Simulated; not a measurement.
# Cyclic bis(sulfonyl)imide (C₃F₆NO₄S₂−): single points with varied inputs

Aim: run cyclic bis(sulfonyl)imide (C₃F₆NO₄S₂−) under a spread of inputs, and see what each costs and gives.

The runs use an electronic-structure code, Gaussian basis; the settings change from run to run.

4 further runs of the same task are left out: 4 that didn't finish.

## Step 1: The molecule

The structure was relaxed beforehand with r2SCAN-D4/def2-SVP.

SMILES `O=S1(=O)[N-]S(=O)(=O)C(F)(F)C(F)(F)C1(F)F`, 16 atoms, charge -1, spin multiplicity 1.

Atoms are counted from 1 here; the program's logs count them from 0.

Bond lengths: O1–S2 1.463 Å, S2–O3 1.466 Å, S2–N4 1.618 Å, S2–C14 1.881 Å, N4–S5 1.618 Å, S5–O6 1.463 Å, S5–O7 1.466 Å, S5–C8 1.881 Å, C8–F9 1.351 Å, C8–F10 1.348 Å, C8–C11 1.542 Å, C11–F12 1.344 Å, C11–F13 1.364 Å, C11–C14 1.542 Å, C14–F15 1.351 Å, C14–F16 1.348 Å. Angles: O1–S2–O3 119.6°, O1–S2–N4 108.3°, O1–S2–C14 104.7°, O3–S2–N4 116.8°, O3–S2–C14 103.9°, N4–S2–C14 100.9°, S2–N4–S5 119.5°, N4–S5–O6 108.3°, N4–S5–O7 116.8°, N4–S5–C8 100.9°, O6–S5–O7 119.6°, O6–S5–C8 104.7°, O7–S5–C8 103.9°, S5–C8–F9 109.5°, S5–C8–F10 109.0°, S5–C8–C11 113.6°, F9–C8–F10 108.3°, F9–C8–C11 108.0° and more.

As a file:

```
atom     x (Å)     y (Å)     z (Å)
  O1   2.45270  -1.89261   0.37234
  S2   1.38530  -1.20979  -0.35980
  O3   1.54303  -0.94780  -1.79382
  N4  -0.03220  -1.82689   0.11742
  S5  -1.40949  -1.16394  -0.41310
  O6  -2.52585  -1.81094   0.27737
  O7  -1.50376  -0.89778  -1.85193
  C8  -1.29948   0.54813   0.35831
  F9  -2.31771   1.31256  -0.09316
 F10  -1.41621   0.43555   1.69674
 C11   0.02013   1.28131   0.04558
 F12   0.05013   1.59228  -1.26168
 F13   0.02580   2.44853   0.75226
 C14   1.30215   0.50549   0.40787
 F15   2.36132   1.23585  -0.00410
 F16   1.36414   0.39005   1.74971
```

## Step 2: r2SCAN50/6-31G

This run has coordinates scaled by 1.12, D4 dispersion.

Input file in.yaml:

```yaml
crystal:
  periodic: [false, false, false]
  atoms:
    - {symbol: O, position_ang: [2.747029, -2.119719, 0.417021]}
    - {symbol: S, position_ang: [1.551535, -1.354963, -0.402980]}
    - {symbol: O, position_ang: [1.728196, -1.061531, -2.009082]}
    - {symbol: N, position_ang: [-0.036069, -2.046118, 0.131514]}
    - {symbol: S, position_ang: [-1.578628, -1.303616, -0.462675]}
    - {symbol: O, position_ang: [-2.828954, -2.028250, 0.310657]}
    - {symbol: O, position_ang: [-1.684208, -1.005517, -2.074157]}
    - {symbol: C, position_ang: [-1.455414, 0.613905, 0.401311]}
    - {symbol: F, position_ang: [-2.595835, 1.470068, -0.104340]}
    - {symbol: F, position_ang: [-1.586158, 0.487812, 1.900350]}
    - {symbol: C, position_ang: [0.022543, 1.435068, 0.051047]}
    - {symbol: F, position_ang: [0.056145, 1.783348, -1.413085]}
    - {symbol: F, position_ang: [0.028891, 2.742351, 0.842532]}
    - {symbol: C, position_ang: [1.458406, 0.566153, 0.456818]}
    - {symbol: F, position_ang: [2.644676, 1.384151, -0.004591]}
    - {symbol: F, position_ang: [1.527834, 0.436858, 1.959672]}
basis:
  gaussian: {orbitals: 6-31G}
total_charge: -1
hamiltonian: {xc: {name: r2SCAN50}, dispersion: d4}
scf: {omitted_lower_state_checks: [starts]}
```

Launch:

```bash
$ dft run in.yaml --threads 6 --pin off --events-out ev --progress --plain --max-ram 7833MiB
```

Standard output:

```text
Functional definition: r2SCAN50
  name "r2SCAN50"
  cite "Bursch, Neugebauer, Ehlert & Grimme, J. Chem. Phys. 156, 134105 (2022) doi:10.1063/5.0086040"
  cite "Furness, Kaplan, Ning, Perdew & Sun, J. Phys. Chem. Lett. 11, 8208 (2020) doi:10.1021/acs.jpclett.0c02405"
  cite "Furness, Kaplan, Ning, Perdew & Sun, J. Phys. Chem. Lett. 11, 9248 (2020) doi:10.1021/acs.jpclett.0c03077"
  parent r2scan
  parameter a = 0.5
  parameter k0 = 0.174
  parameter k1 = 0.065
  parameter a1 = 4.9479
  exchange = (1 - a)*r2scan_x(k0 = k0, k1 = k1, a1 = a1) + a*exact_x
  correlation = r2scan_c
these checks for a lower state are left out or cut short: starts
1555 factors; integrals over basis functions are off by at most 1.7e-4 eV
mean field evaluation 1: about -50676.6775 eV, gradient 1.1e2 eV
mean field evaluation 2: about -50364.5768 eV, gradient 3.7e2 eV
mean field evaluation 4: about -50708.2272 eV, gradient 2.6e1 eV
mean field evaluation 8: about -50709.6334 eV, gradient 6.9e-1 eV
mean field evaluation 16: about -50710.3764 eV, gradient 7.9e-3 eV
mean field -50710.37636957 eV, -1863.5719588539 hartree, gradient 4.2e-5 eV, S^2 0.000000; 0 other end points of the search recorded, 0 dependent functions left out
reference -50710.37637320 eV, -1863.5719589876 hartree; 72, 72 occupied and 80, 80 virtual orbitals, 1555 factors
Total energy: -50710.63097079 eV, -1863.5813152762 hartree
Checks for a lower state left out: starts
```

Wall time 3.6 s (6 threads of Intel Xeon 6975P-C, shared host).

## Step 3: RPBE/6-31++G**

This run has D3(BJ) dispersion.

Input file in.yaml:

```yaml
crystal:
  periodic: [false, false, false]
  atoms:
    - {symbol: O, position_ang: [2.452705, -1.892606, 0.372340]}
    - {symbol: S, position_ang: [1.385299, -1.209788, -0.359803]}
    - {symbol: O, position_ang: [1.543032, -0.947795, -1.793823]}
    - {symbol: N, position_ang: [-0.032205, -1.826891, 0.117423]}
    - {symbol: S, position_ang: [-1.409490, -1.163943, -0.413103]}
    - {symbol: O, position_ang: [-2.525852, -1.810938, 0.277372]}
    - {symbol: O, position_ang: [-1.503757, -0.897783, -1.851925]}
    - {symbol: C, position_ang: [-1.299477, 0.548130, 0.358314]}
    - {symbol: F, position_ang: [-2.317710, 1.312561, -0.093161]}
    - {symbol: F, position_ang: [-1.416213, 0.435546, 1.696741]}
    - {symbol: C, position_ang: [0.020128, 1.281311, 0.045577]}
    - {symbol: F, position_ang: [0.050130, 1.592275, -1.261683]}
    - {symbol: F, position_ang: [0.025796, 2.448527, 0.752260]}
    - {symbol: C, position_ang: [1.302149, 0.505493, 0.407873]}
    - {symbol: F, position_ang: [2.361318, 1.235849, -0.004099]}
    - {symbol: F, position_ang: [1.364137, 0.390051, 1.749707]}
basis:
  gaussian: {orbitals: "6-31++G**"}
total_charge: -1
hamiltonian: {xc: {name: RPBE}, dispersion: d3bj}
scf: {omitted_lower_state_checks: [starts]}
```

Launched as before.

Standard output:

```text
Functional definition: RPBE
  name "RPBE"
  cite "Hammer, Hansen & Nørskov, Phys. Rev. B 59, 7413 (1999) doi:10.1103/PhysRevB.59.7413"
  cite "Perdew, Burke & Ernzerhof, Phys. Rev. Lett. 77, 3865 (1996) doi:10.1103/PhysRevLett.77.3865"
  parameter kappa = 0.804
  parameter beta = 0.06672455060314922
  exchange = rpbe_x(kappa = kappa, mu = beta*pi^2/3)
  correlation = pbe_c(beta = beta)
these checks for a lower state are left out or cut short: starts
2780 factors; their error is unknown
mean field evaluation 1: about -50731.5589 eV, gradient 1.2e2 eV
mean field evaluation 2: about -50564.8444 eV, gradient 3.1e2 eV
mean field evaluation 4: about -50753.1000 eV, gradient 3.1e1 eV
mean field evaluation 8: about -50754.9913 eV, gradient 8.6e-1 eV
mean field evaluation 16: about -50754.8451 eV, gradient 3.1e-3 eV
mean field -50754.84505123 eV, -1865.2061527632 hartree, gradient 4.1e-5 eV, S^2 0.000000; 0 other end points of the search recorded, 0 dependent functions left out
reference -50754.84513326 eV, -1865.2061557778 hartree; 72, 72 occupied and 240, 240 virtual orbitals, 2780 factors
Total energy: -50757.93271259 eV, -1865.3196222253 hartree
Checks for a lower state left out: starts
```

Run time: 3.4 s. Hardware: 6 threads of Intel Xeon 6975P-C, shared host; peak memory 0.84 GiB.

## Step 4: PBE0/pcseg-2

This run has unrestricted orbitals.

in.yaml, as its differences from that of step 3:

```diff
@@ -20,5 +20,6 @@
 basis:
-  gaussian: {orbitals: "6-31++G**"}
+  gaussian: {orbitals: pcseg-2}
 total_charge: -1
-hamiltonian: {xc: {name: RPBE}, dispersion: d3bj}
+magnetization: {spin_polarized: true, initial_magnetization: 0}
+hamiltonian: {xc: {name: PBE0}}
 scf: {omitted_lower_state_checks: [starts]}
```

The command is unchanged.

Standard output, shortened:

```text
Functional definition: PBE0
  name "PBE0"
  cite "Adamo & Barone, J. Chem. Phys. 110, 6158 (1999) doi:10.1063/1.478522"
  cite "Perdew, Burke & Ernzerhof, Phys. Rev. Lett. 77, 3865 (1996) doi:10.1103/PhysRevLett.77.3865"
  parent pbe
[...]
2736 factors; their error is unknown
[...]
mean field -50737.76752397 eV, -1864.5785652119 hartree, gradient 2.4e-5 eV, S^2 0.000000; 0 other end points of the search recorded, 0 dependent functions left out
reference -50737.76755319 eV, -1864.5785662856 hartree; 72, 72 occupied and 416, 416 virtual orbitals, 2736 factors
Total energy: -50737.76755319 eV, -1864.5785662856 hartree
Checks for a lower state left out: starts
```

Run time: 24 s. Hardware: 6 threads of Intel Xeon 6975P-C, shared host; peak memory 2.7 GiB.

⟨S²⟩ 0.000.

## Step 5: SPW92/def2-mTZVP

Set apart from the defaults: coordinates scaled by 0.92.

Input file in.yaml:

```yaml
crystal:
  periodic: [false, false, false]
  atoms:
    - {symbol: O, position_ang: [2.256488, -1.741197, 0.342553]}
    - {symbol: S, position_ang: [1.274475, -1.113005, -0.331019]}
    - {symbol: O, position_ang: [1.419589, -0.871971, -1.650317]}
    - {symbol: N, position_ang: [-0.029628, -1.680740, 0.108029]}
    - {symbol: S, position_ang: [-1.296731, -1.070827, -0.380055]}
    - {symbol: O, position_ang: [-2.323784, -1.666063, 0.255183]}
    - {symbol: O, position_ang: [-1.383457, -0.825961, -1.703771]}
    - {symbol: C, position_ang: [-1.195519, 0.504279, 0.329649]}
    - {symbol: F, position_ang: [-2.132293, 1.207556, -0.085708]}
    - {symbol: F, position_ang: [-1.302916, 0.400703, 1.561002]}
    - {symbol: C, position_ang: [0.018518, 1.178806, 0.041931]}
    - {symbol: F, position_ang: [0.046119, 1.464893, -1.160749]}
    - {symbol: F, position_ang: [0.023732, 2.252645, 0.692080]}
    - {symbol: C, position_ang: [1.197977, 0.465054, 0.375243]}
    - {symbol: F, position_ang: [2.172413, 1.136981, -0.003771]}
    - {symbol: F, position_ang: [1.255006, 0.358847, 1.609730]}
basis:
  gaussian: {orbitals: def2-mTZVP}
total_charge: -1
hamiltonian: {xc: {name: SPW92}}
scf: {omitted_lower_state_checks: [starts]}
output: {forces: true}
```

The command is unchanged.

Standard output, shortened:

```text
Functional definition: SPW92
  name "SPW92"
  cite "Dirac, Proc. Camb. Phil. Soc. 26, 376 (1930) doi:10.1017/S0305004100016108"
  cite "Slater, Phys. Rev. 81, 385 (1951) doi:10.1103/PhysRev.81.385"
  cite "Perdew & Wang, Phys. Rev. B 45, 13244 (1992) doi:10.1103/PhysRevB.45.13244"
[...]
2608 factors; their error is unknown
[...]
mean field -50492.37170765 eV, -1855.5604352973 hartree, gradient 7.6e-5 eV, S^2 0.000000; 0 other end points of the search recorded, 0 dependent functions left out
[...]
reference -50492.37173917 eV, -1855.5604364556 hartree; 72, 72 occupied and 258, 258 virtual orbitals, 2608 factors
Total energy: -50492.37173917 eV, -1855.5604364556 hartree
Atom 0 at     2.256488    -1.741197     0.342553 Å, force     8.665563    -5.324308     5.614419 eV/Å
Atom 1 at     1.274475    -1.113005    -0.331019 Å, force    -3.297842     2.078917     2.305970 eV/Å
[...]
Atom 7 at    -1.195519     0.504279     0.329649 Å, force     1.521034    -2.265688    -1.620653 eV/Å
Atom 8 at    -2.132293     1.207556    -0.085708 Å, force    -5.457608     4.007135    -2.623373 eV/Å
Atom 9 at    -1.302916     0.400703     1.561002 Å, force    -0.665090    -0.773581     7.377059 eV/Å
Atom 10 at     0.018518     1.178806     0.041931 Å, force    -0.049293    -2.186607     0.708032 eV/Å
Atom 11 at     0.046119     1.464893    -1.160749 Å, force     0.169660     1.756281    -7.395153 eV/Å
Atom 12 at     0.023732     2.252645     0.692080 Å, force     0.024673     5.840530     3.730026 eV/Å
Atom 13 at     1.197977     0.465054     0.375243 Å, force    -1.531681    -2.216060    -1.678695 eV/Å
Atom 14 at     2.172413     1.136981    -0.003771 Å, force     5.681890     3.824505    -2.411543 eV/Å
Atom 15 at     1.255006     0.358847     1.609730 Å, force     0.358193    -0.790087     7.396566 eV/Å
Dipole moment:     0.008679     0.936880     0.350611 e Å
Checks for a lower state left out: starts
```

Wall time 2.6 s (6 threads of Intel Xeon 6975P-C, shared host); peak memory 0.88 GiB.

Largest force 11.617 eV/Å.

## Step 6: All runs side by side

```
           level  charge  multiplicity  geometry  functions  energy (eV)   time
  r2SCAN50/6-31G      -1             1    scaled        152   -50710.631  3.6 s
  RPBE/6-31++G**      -1             1   relaxed        312   -50757.933  3.4 s
    PBE0/pcseg-2      -1             1   relaxed        488   -50737.768   24 s
SPW92/def2-mTZVP      -1             1    scaled        330   -50492.372  2.6 s
```

## Step 7: Outcome

```
                                         quantity                    value
                                             runs                        4
                                         quickest  SPW92/def2-mTZVP, 2.6 s
                                          slowest       PBE0/pcseg-2, 24 s
spread of total energies, same state and geometry                  20.2 eV
```

In words: PBE0/pcseg-2 took 9 times as long as SPW92/def2-mTZVP. The jobs differ in tasks and options as well as level. 
